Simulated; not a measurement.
# C2N3: what a guessed cell relaxes into

Where does this trial cell of C2N3 go when cell and atoms are let free?

Method: DFT PBE, scalar-relativistic, plane waves, PAW.

2 further runs of the same task are left out: 1 that didn't finish, 1 set aside as unsound or not needed.

### Step 1. The system as given

The structure is trigonal, space group P-3m1 (No. 164). The conventional cell has a = 3.290 Å, b = 3.290 Å, c = 5.200 Å, α = 90.00°, β = 90.00°, γ = 120.00°. C (site symmetry 3m) is surrounded by 4 N at 1.98 to 2.07 Å. N (site symmetry -3m) has 6 C at 2.30 Å in its first shell of neighbours. Around N (site symmetry 3m) lie 4 C at 1.98 to 2.07 Å.

As a file:

```
CELL_PARAMETERS angstrom
3.28969 0.00000 0.00000
-1.64485 2.84896 0.00000
0.00000 0.00000 5.20041
ATOMIC_POSITIONS crystal
C 0.66667 0.33333 0.75212
C 0.33333 0.66667 0.24788
N 0.00000 0.00000 0.00000
N 0.66667 0.33333 0.35431
N 0.33333 0.66667 0.64569
```

Recipe of the guess: species swapped into a database cell of Gd2O3 (P-3m1, No. 164), with C on the Gd sites and N on the O sites. Its size is a rough estimate.

### Step 2. The guess as it stands, on a coarse mesh

The input, input.yaml:

```yaml
crystal:
  lattice:
    - [3.28969361, 0.0, 0.0]
    - [-1.64484681, 2.84895824, 0.0]
    - [0.0, 0.0, 5.20041388]
  atoms:
    - { symbol: C, position: [0.66666667, 0.33333333, 0.75212324] }
    - { symbol: C, position: [0.33333333, 0.66666667, 0.24787676] }
    - { symbol: "N", position: [0.0, 0.0, 0.0] }
    - { symbol: "N", position: [0.66666667, 0.33333333, 0.35431087] }
    - { symbol: "N", position: [0.33333333, 0.66666667, 0.64568913] }
basis:
  ecutwfc: 420
kpoints:
  mp_grid: { grid: [6, 6, 4] }
hamiltonian:
  xc: pbe
scf:
  occupations: { method: gaussian, width: 0.1 }
  lower_state_search: "off"
output:
  forces: true
  stress: true
  eigenvalues: true
```

Command:

```sh
$ dft run input.yaml --threads 1 --pin off --max-ram 2560MiB --backend cpu --events-out ev --progress --plain --runs-dir out
```

Log, cut to the lines that bear on the results:

```text
[...]
SCF converged after 7 iterations
Free energy (F): -1634.630653 eV
[...]
E sigma→0 (E₀):  -1634.620073 eV
Entropy (-TS):   -0.021160 eV (-4.232 meV/atom)
Fermi energy:    5.341255 eV
[...]
--- Forces (eV/Å), atoms counted from 1 ---
  atom   1  C      0.00000000     0.00000000    -1.64405609
  atom   2  C     -0.00000000    -0.00000000     1.64405609
  atom   3  N      0.00000000     0.00000000    -0.00000000
  atom   4  N      0.00000000     0.00000000     0.09933319
  atom   5  N     -0.00000000    -0.00000000    -0.09933319
[...]
--- Stress (GPa, compression-positive) ---
      -41.476821       0.000000       0.000000
       -0.000000     -41.476821      -0.000000
        0.000000      -0.000000     -27.385118
  P = ⅓ Tr σ = -36.7796 GPa (-367.796 kbar)
--- Band table (eV; the first three rows and the last of 24) ---
  k-point 0: bands = ["-12.2182", "-8.7984", "-7.8125", "-1.8296", "0.8810", "1.5796", "1.5796", "2.4232", "3.3568", "3.3568", "4.2877", "4.2877", "4.3808", "6.3777", "8.3312", "8.3312", "8.5268"]
[...]
```

Wall time 2.7 s (1 thread of Intel Xeon at 2.50GHz (Skylake/Cascade Lake), shared host); peak memory 0.31 GiB.

From the probe: pressure -36.8 GPa, largest force 1.64 eV/Å, gap on this mesh none (metal). A cheap, loose relaxation comes first.

### Step 3. Spin check on a coarse mesh

The input, input.yaml:

```yaml
crystal:
  lattice:
    - [3.28969361, 0.0, 0.0]
    - [-1.64484681, 2.84895824, 0.0]
    - [0.0, 0.0, 5.20041388]
  atoms:
    - { symbol: C, position: [0.66666667, 0.33333333, 0.75212324], spin: 1.0 }
    - { symbol: C, position: [0.33333333, 0.66666667, 0.24787676], spin: 1.0 }
    - { symbol: "N", position: [0.0, 0.0, 0.0], spin: 1.0 }
    - { symbol: "N", position: [0.66666667, 0.33333333, 0.35431087], spin: 1.0 }
    - { symbol: "N", position: [0.33333333, 0.66666667, 0.64568913], spin: 1.0 }
basis:
  ecutwfc: 420
kpoints:
  mp_grid: { grid: [6, 6, 4] }
hamiltonian:
  xc: pbe
scf:
  occupations: { method: gaussian, width: 0.1 }
  lower_state_search: "off"
output:
  forces: true
  stress: true
  eigenvalues: true
  populations: true
magnetization:
  spin_polarized: true
```

Command:

```sh
$ dft run input.yaml --threads 1 --pin off --max-ram 2560MiB --backend cpu --events-out ev --progress --plain --runs-dir out
```

Log, cut to the lines that bear on the results:

```text
[...]
SCF converged after 18 iterations
Magnetization: 1.8843 μB (12.4421 up, 10.5579 down)
Absolute magnetization: 2.3142 μB (∫|ρ↑−ρ↓|, with the PAW one-centre terms)
Spin contamination: 0.0987 ħ² per cell (⟨S²⟩ above its minimum at these occupations)
[...]
  k-point 0 ↑: bands = ["-12.3770", "-8.8884", "-8.6228", "-1.8643", "0.6868", "1.5414", "1.5414", "2.3743", "3.2157", "3.2157", "3.5084", "3.5084", "3.7432", "6.1403", "8.3663", "8.3663", "8.3863", "8.4670", "8.4670"]
[...]
--- Löwdin populations: 5 sites ---
  site symbol       q [e]    m [muB]
     0      C      3.8656    -0.1496
     1      C      3.8656    -0.1496
     2      N      5.0985     1.4920
     3      N      5.0540     0.3432
     4      N      5.0540     0.3432
  spilling = 0.002708 (of n_electrons = 23.000000)
```

Wall time 11 s (1 thread of Intel Xeon at 2.50GHz (Skylake/Cascade Lake), shared host); peak memory 0.33 GiB.

Per atom:

```csv
atom,moment in the atom's sphere (μB),Löwdin electrons
C1,-0.08,3.87
C2,-0.08,3.87
N3,1.29,5.10
N4,0.28,5.05
N5,0.28,5.05
```

The same cell is solved with trial moments on C and N. The largest site moment that stays is 1.29 μB and the cell's total 1.88 μB. The workflow keeps spin only above 0.25 μB on a site, so spin is kept from here on.

(Continued in part 2 of 4.)
